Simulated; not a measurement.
# HfTaCN: energies, forces and stress near the listed structure, part 2 of 2

Aim: see how energy, forces, stress and gap of HfTaCN answer to further strains and shifts, swapped elements, distortions that keep the symmetry. Nothing is relaxed unless a step says so.

DFT PBEsol, scalar-relativistic, plane waves, PAW.

### 4 A change within the space group

Against the listed cell: strain xx, yy, zz, yz, xz, xy = +2.5, +2.5, -6.5, +0.0, +0.0, +0.0 %; atoms moved by 0.06 Å root mean square, at most 0.08 Å.

Input file input.yaml:

```yaml
crystal:
  lattice:
    - [1.6364819264, 0.9448232807, 4.8968414896]
    - [-1.6364819264, 0.9448232807, 4.8968414896]
    - [0.0, -1.8896465614, 4.8968414896]
  atoms:
    - { symbol: Hf, position: [0.2554084018, 0.2554084018, 0.2554084018] }
    - { symbol: Ta, position: [0.7437525235, 0.7437525235, 0.7437525235] }
    - { symbol: C, position: [-0.0022414458, -0.0022414458, -0.0022414458] }
    - { symbol: "N", position: [0.5030805204, 0.5030805204, 0.5030805204] }
basis:
  ecutwfc: 420
kpoints:
  mp_grid: { grid: [15, 15, 15] }
hamiltonian:
  xc: pbesol
scf:
  occupations: { method: gaussian, width: 0.1 }
output:
  forces: true
  stress: true
  eigenvalues: true
  write_density: true
  write_potential: true
  elf: true
  volumetric_format: npy
```

Launch:

```sh
$ dft run input.yaml --threads 1 --pin off --max-ram 1331MiB --backend cpu --events-out ev --progress --plain --runs-dir out
```

The program printed:

```text
Warning: RAYON_NUM_THREADS=1 ignored (pool sized by the plan → 1); use --threads N
basis.fft_grid_basis auto: the FFT boxes are laid along the combinations [[1, -1, 0], [0, 1, 0], [0, -1, 1]] of the cell's own vectors, 3.273, 5.249 and 3.273 Å long. The dense box has 24×36×24 points. Along the cell's own vectors, as sized, it would have 36×36×36, 2.25 times as many. Of the 6 symmetry operations that the crystal satisfies within crystal.symmetry.tolerance (time reversal apart; of a slab, those that keep its plane) the dense box along the cell's own vectors carries 6, and the one as laid loses 4 of those. basis.fft_grid_basis: typed keeps the cell's own vectors: state it where this run's energies or levels are differenced outside the engine with another run's, or held beside a run that keeps those vectors. Those combinations have planes normal to reciprocal vector 3, as the cell's own vectors have. Each planar average written beside output.write_density, output.write_potential has a row for each plane of the box: 24. The volumetric files lie along those combinations, not along the cell's own vectors: a cube or XSF file states them, and fields.json those of NumPy files.
Engine: dft, x86_64-unknown-linux-gnu
Pseudopotentials: kind: paw
Pseudopotential: Hf, paw, valence charge 26, recommended cutoff 420 eV (normal), Hf.paw
Pseudopotential: Ta, paw, valence charge 13, recommended cutoff 420 eV (normal), Ta.paw
Pseudopotential: C, paw, valence charge 4, recommended cutoff 420 eV (normal), C.paw
Pseudopotential: N, paw, valence charge 5, recommended cutoff 420 eV (normal), N.paw
Functional definition: PBEsol
  exchange = pbesol_x
  correlation = pbesol_c
Crystal: 4 atoms, lattice volume = 45.429 Å³
Basis set: ecut = 420 eV, 911 PW (Γ), FFT grids on a1−a2, a2, −a2+a3, exchange–correlation on 48×72×48 points (8 copies of the dense FFT grid, shifted against one another)
Bands: 29, of which v1, the nominal top of the filled ones, is band 24 counted from 1 (23 counted from 0)
Symmetry: 6 space group operations
Space group: R3m (ITA 160), of the structure as read, at distance tolerance 3.6e-5 Å
k-points: 344 of 3375 (time reversal used)
Non-local potential: Hf, projectors of the file, l = 0: 3, l = 1: 2, l = 2: 2, l = 3: 3
Non-local potential: Ta, projectors of the file, l = 0: 3, l = 1: 2, l = 2: 2, l = 3: 1
Non-local potential: C, projectors of the file, l = 0: 2, l = 1: 2, l = 2: 1
Non-local potential: N, projectors of the file, l = 0: 2, l = 1: 2, l = 2: 1
PAW form: soft (Blöchl's): semilocal exchange-correlation on the pseudo side does not see the compensation charge
PAW frozen core: Hf, regenerated for the run's functional, and the local potential with it (the file was generated under x = pbe(κ = 0.804, μ = 0.2195149727645171), c = pbe(β = 0.06672455060314922))
PAW frozen core: Ta, regenerated for the run's functional, and the local potential with it (the file was generated under x = pbe(κ = 0.804, μ = 0.2195149727645171), c = pbe(β = 0.06672455060314922))
PAW frozen core: C, regenerated for the run's functional, and the local potential with it (the file was generated under x = pbe(κ = 0.804, μ = 0.2195149727645171), c = pbe(β = 0.06672455060314922))
PAW frozen core: N, regenerated for the run's functional, and the local potential with it (the file was generated under x = pbe(κ = 0.804, μ = 0.2195149727645171), c = pbe(β = 0.06672455060314922))
PAW one-centre angular grid: Hf, 590 points (default); XC on 64 Gauss nodes
PAW one-centre angular grid: Ta, 590 points (default); XC on 64 Gauss nodes
PAW one-centre angular grid: C, 110 points (default); XC on 64 Gauss nodes
PAW one-centre angular grid: N, 110 points (default); XC on 64 Gauss nodes
Initial density: superposition of atomic densities (neutral atoms: chi_scale 0, normalization atom), corrected by the library's trained network
Initial wavefunctions: pseudopotential atomic-orbital guess
Functional: x = pbesol(κ = 0.804, μ = 0.12345679012345678), c = pbesol(β = 0.046)
SCF iter   1: F=—  HF=-26034.109513 eV  |F-HF|=—  |Δ(HF+E_count)|=         —  Δρ=1.20e-2  dr2=8.67e-2  ethr=1.77e-3  ⟨swp⟩=5.2  Hψ=42496  notcnv=0
preconditioner: auto → Kerker (q_TF=auto, 2.753 Å⁻¹)  [metal: Δε(μ)=0.018 eV  Ē_g=18.147 eV  σ=0.100 eV  W_gap=0.10  n_scr=16 (ndim 8)  ℏωp=36.5 eV  f_vac=0.000  D(μ)=1.28/eV (n_scr^D=8)]
SCF iter   2: F=—  HF=-26034.092940 eV  |F-HF|=—  |Δ(HF+E_count)|=   1.66e-2  Δρ=3.08e-3  dr2=1.03e-2  ethr=1.81e-4  ⟨swp⟩=1.7  Hψ=13324  notcnv=0  defer=34
SCF iter   3: F=—  HF=-26034.091356 eV  |F-HF|=—  |Δ(HF+E_count)|=   1.58e-3  Δρ=1.66e-3  dr2=3.72e-3  ethr=2.15e-5  ⟨swp⟩=1.3  Hψ=9912  notcnv=0  defer=36
SCF iter   4: F=—  HF=-26034.090428 eV  |F-HF|=—  |Δ(HF+E_count)|=   9.28e-4  Δρ=4.69e-4  dr2=2.11e-4  ethr=7.75e-6  ⟨swp⟩=2.0  Hψ=12167  notcnv=0  defer=37
SCF iter   5: F=—  HF=-26034.090371 eV  |F-HF|=—  |Δ(HF+E_count)|=   5.69e-5  Δρ=1.54e-4  dr2=1.45e-5  ethr=4.39e-7  ⟨swp⟩=2.0  Hψ=15519  notcnv=0  defer=37
SCF iter   6: F=—  HF=-26034.090364 eV  |F-HF|=—  |Δ(HF+E_count)|=   6.61e-6  Δρ=7.33e-5  dr2=2.63e-6  ethr=3.01e-8  ⟨swp⟩=2.4  Hψ=17915  notcnv=0  defer=79
SCF iter   7: F=—  HF=-26034.090362 eV  |F-HF|=—  |Δ(HF+E_count)|=   2.52e-6  Δρ=2.64e-5  dr2=3.59e-7  ethr=5.49e-9  ⟨swp⟩=2.0  Hψ=17678  notcnv=0  defer=84
SCF iter   8: F=-26034.090361 eV  HF=-26034.090361 eV  |F-HF|=1.24e-8  |Δ(HF+E_count)|=   2.50e-7  Δρ=5.67e-6  dr2=2.17e-8  ethr=2.08e-10  ⟨swp⟩=12.1  Hψ=84624  notcnv=0
SCF 1 converged in 8 iterations: F = -26034.090361 eV  dr2 = 2.17e-8
  Residual-converged pass: ⟨swp⟩=1.0  Hψ=11362  notcnv=0  max |occ|·‖R‖ = 7.1e-9 eV (tolerance 1.0e-8 eV)  dr2=2.17e-8  dr2_onsite=2.99e-9  max |Δocc| = 7.8e-13
SCF converged after 8 iterations
Free energy (F): -26034.090361 eV
Harris-Foulkes:  -26034.090361 eV  (|F-HF|=1.24e-8)
Internal energy: -26034.083967 eV  (E = F + TS)
E sigma→0 (E₀):  -26034.087164 eV
Entropy (-TS):   -0.006394 eV (-1.598 meV/atom)
Fermi energy:    21.209571 eV
--- Per-component energies (eV) ---
  E_band       = 86.188767
  E_kinetic    = 1014.197735
  E_local      = -6018.713893  (includes V_loc(G=0)·N_el)
  E_nonlocal   = -1148.279101
  E_hartree    = 2786.141629
  E_xc         = -625.440403
  E_vxc        = -609.884786  (∫ρ·V_xc dr)
  E_paw        = -15298.326678  (= ΣΔE_a)
  E_vpaw       = 1276.586983  (= ΣTr[D̂ρ^β])
  E_aug_tail   = 0.000264  (compensation charges beyond the density's cutoff)
  E_ewald      = -6745.177457
  E_core_change = 1.513937  (= ΣΔE_core)
  E_smearing   = -0.006394  (= −TS)
  E_closure    = -0.000000  (closes the sum)
  Σ components = -26034.090361   (vs F -26034.090361, Δ=0.00e0)
--- Forces (eV/Å), atoms counted from 1 ---
  atom   1  Hf     0.00000000    -0.00000000    -2.04522941
  atom   2  Ta     0.00000000    -0.00000000     1.82925596
  atom   3  C      0.00000000    -0.00000000     1.67860384
  atom   4  N      0.00000000     0.00000000    -1.46241222
  max |Σ_I F_I| component: 2.18e-4 eV/Å
--- Stress (GPa, compression-positive) ---
      -10.745956       0.000000      -0.000000
        0.000000     -10.745956       0.000000
       -0.000000       0.000000      20.449303
  P = ⅓ Tr σ = -0.3475 GPa (-3.475 kbar)
--- Band table (eV; the first three rows and the last of 344) ---
  k-point 0: bands = ["-47.4381", "-40.5407", "-14.0836", "-13.8223", "-13.8223", "-9.4776", "-9.1054", "-9.1054", "5.0564", "9.1858", "9.5260", "9.5260", "9.5397", "9.5668", "9.5668", "9.6240", "10.3822", "13.0315", "15.3879", "15.3879", "19.6691", "19.6691", "20.0375", "20.1231", "20.1231", "21.5686", "23.0129", "23.0129", "25.1942"]
  k-point 1: bands = ["-47.4373", "-40.5394", "-14.0793", "-13.8393", "-13.8262", "-9.4753", "-9.1338", "-9.1114", "5.1274", "9.1813", "9.5260", "9.5277", "9.5411", "9.5645", "9.5663", "9.6210", "10.3150", "13.1566", "15.4457", "15.5087", "18.9683", "19.2274", "19.6028", "20.4557", "20.6187", "21.7368", "23.1306", "23.5566", "24.7265"]
  k-point 2: bands = ["-47.4351", "-40.5356", "-14.0669", "-13.8869", "-13.8370", "-9.4689", "-9.2130", "-9.1285", "5.3214", "9.1744", "9.5268", "9.5325", "9.5451", "9.5587", "9.5652", "9.6127", "10.1707", "13.4868", "15.6088", "15.8135", "17.8588", "18.6903", "18.9023", "20.5762", "21.3116", "22.2127", "23.4647", "24.1194", "24.4512"]
  k-point 343: bands = ["-47.4372", "-40.5397", "-14.0487", "-13.8396", "-13.8258", "-9.5453", "-9.1340", "-9.1131", "5.6752", "8.7177", "9.5211", "9.5212", "9.5364", "9.5617", "9.5633", "9.5811", "9.6210", "15.8036", "16.1748", "16.5547", "16.8472", "17.1653", "17.4448", "20.8297", "21.3211", "21.6503", "22.9325", "23.4876", "23.7880"]
```

It took 99 s on 1 thread of an x86-64 CPU, shared host; peak memory 0.69 GiB.

The maps below are laid out on this run's own conventional cell (a, b, c = 3.273, 3.273, 14.691 Å).

Density in a lattice plane of the grid's cell (edges 3.27 and 14.69 Å, at 0.000 of the third edge), which holds Hf and Ta and C and N.

Ten even steps from '0' (0.13 e/Å³) to '9' (33.50 e/Å³):
```
000000
000000
000000
000000
010001
000000
000000
000000
000000
100000
000000
000000
000000
100000
930003
000000
000000
000000
000000
000000
```
Columns run along the first of these edges and rows up along the second, over one cell in 6 and 20 even steps from the bottom left corner. Atoms in the plane (fractional): Hf at (1.00, 0.26), Ta at (1.00, 0.74), C at (0.00, 1.00), N at (1.00, 0.50).

ELF in the same plane.

Ten even steps from ' ' (0.01) to '@' (0.82):
```
@@%%::::::%%
--....::....
..::==**==::
**----**----
  %%..::::%%
%%++--##--++
::--++++++--
::....::....
@@%%......%%
  @@**..**@@
@@##......##
::::..::..::
..--++**++--
@@++--%%--++
@@@@..::..@@
**--::**::--
..::++**++::
--::..::..::
@@##::::::##
  %%**--**%%
```
Columns run along the first of these edges and rows up along the second, over one cell in 6 and 20 even steps from the bottom left corner. Atoms in the plane (fractional): Hf at (1.00, 0.26), Ta at (1.00, 0.74), C at (0.00, 1.00), N at (1.00, 0.50).

Both are smooth fields of the valence electrons: close to the nuclei they are not physical.

Maxima of ELF outside the ion cores: 0.83 in the shell around N, 0.7 Å from N; 0.82 beside C, off the lines to its neighbours, 0.7 Å from C; 0.78 in the shell around C, 0.7 Å from C.

### 5 A change within the space group

What differs from the listed cell: strain xx, yy, zz, yz, xz, xy = +0.0, +0.0, +1.5, +0.0, +0.0, +0.0 %; atoms moved by 0.06 Å root mean square, at most 0.09 Å.

Input file input.yaml:

```yaml
crystal:
  lattice:
    - [1.5973884133, 0.9222526304, 5.318658742]
    - [-1.5973884133, 0.9222526304, 5.318658742]
    - [0.0, -1.8445052608, 5.318658742]
  atoms:
    - { symbol: Hf, position: [0.2567295645, 0.2567295645, 0.2567295645] }
    - { symbol: Ta, position: [0.7402966021, 0.7402966021, 0.7402966021] }
    - { symbol: C, position: [0.0020424976, 0.0020424976, 0.0020424976] }
    - { symbol: "N", position: [0.5009313358, 0.5009313358, 0.5009313358] }
basis:
  ecutwfc: 420
kpoints:
  mp_grid: { grid: [15, 15, 15] }
hamiltonian:
  xc: pbesol
scf:
  occupations: { method: gaussian, width: 0.1 }
output:
  forces: true
  stress: true
  eigenvalues: true
```

Launch:

```sh
$ dft run input.yaml --threads 1 --pin off --max-ram 1331MiB --backend cpu --events-out ev --progress --plain --runs-dir out
```

The program printed (excerpt; [...] marks lines left out):

```text
Warning: RAYON_NUM_THREADS=1 ignored (pool sized by the plan → 1); use --threads N
[...]
Pseudopotentials: kind: paw
Pseudopotential: Hf, paw, valence charge 26, recommended cutoff 420 eV (normal), Hf.paw
Pseudopotential: Ta, paw, valence charge 13, recommended cutoff 420 eV (normal), Ta.paw
Pseudopotential: C, paw, valence charge 4, recommended cutoff 420 eV (normal), C.paw
Pseudopotential: N, paw, valence charge 5, recommended cutoff 420 eV (normal), N.paw
Functional definition: PBEsol
[...]
Crystal: 4 atoms, lattice volume = 47.013 Å³
Basis set: ecut = 420 eV, 929 PW (Γ), FFT grids on a1−a3, a2−a3, a3, exchange–correlation on 48×48×80 points (8 copies of the dense FFT grid, shifted against one another)
Bands: 29, of which v1, the nominal top of the filled ones, is band 24 counted from 1 (23 counted from 0)
Symmetry: 6 space group operations
[...]
the search or the solves at the SCF's close seem to have found levels that the self-consistency loop had missed (the run counts 1). By its estimate they hold under 1e-12 electrons; where the run keeps them, the occupations were computed again with them
[...]
SCF converged after 8 iterations
Free energy (F): -26034.282762 eV
[...]
E sigma→0 (E₀):  -26034.279382 eV
Entropy (-TS):   -0.006760 eV (-1.690 meV/atom)
Fermi energy:    20.477513 eV
[...]
--- Forces (eV/Å), atoms counted from 1 ---
  atom   1  Hf     0.00000000     0.00000000    -1.81596298
  atom   2  Ta     0.00000000    -0.00000000     2.58910019
  atom   3  C      0.00000000    -0.00000000     0.08052375
  atom   4  N      0.00000000     0.00000000    -0.85349294
[...]
--- Stress (GPa, compression-positive) ---
       -7.205706       0.000000      -0.000000
        0.000000      -7.205706       0.000000
        0.000000       0.000000      -9.900859
  P = ⅓ Tr σ = -8.1041 GPa (-81.041 kbar)
--- Band table (eV; the first three rows and the last of 344) ---
[...]
```

Wall time 1.8 min (1 thread of an x86-64 CPU, shared host); peak memory 0.66 GiB.

### 6 All points side by side

This closing draws on all 2 parts.

| step | case | energy (meV/atom) | pressure (GPa) | largest force (eV/Å) | gap on the mesh (eV) |
| --- | --- | --- | --- | --- | --- |
| 3 | substitution of an element, cell strained: Hf → Ir | n/a | -5.7 | 2.45 | 0.00 |
| 4 | a change within the space group | +0.0 | -0.3 | 2.05 | 0.00 |
| 5 | a change within the space group | -48.1 | -8.1 | 2.59 | 0.00 |

Energies are counted from step 4, with the smearing taken to zero. Other atoms or functionals have another zero of energy (n/a). A gap of 0.00 means none on the mesh at this level.

Among the distorted cells of the listed formula and level the largest force, 2.59 eV/Å, acts on Ta2 in step 5. The distorted cells of the listed formula and level show no gap on the mesh. Spin-orbit coupling is left out for Hf, Ir, Ta. 
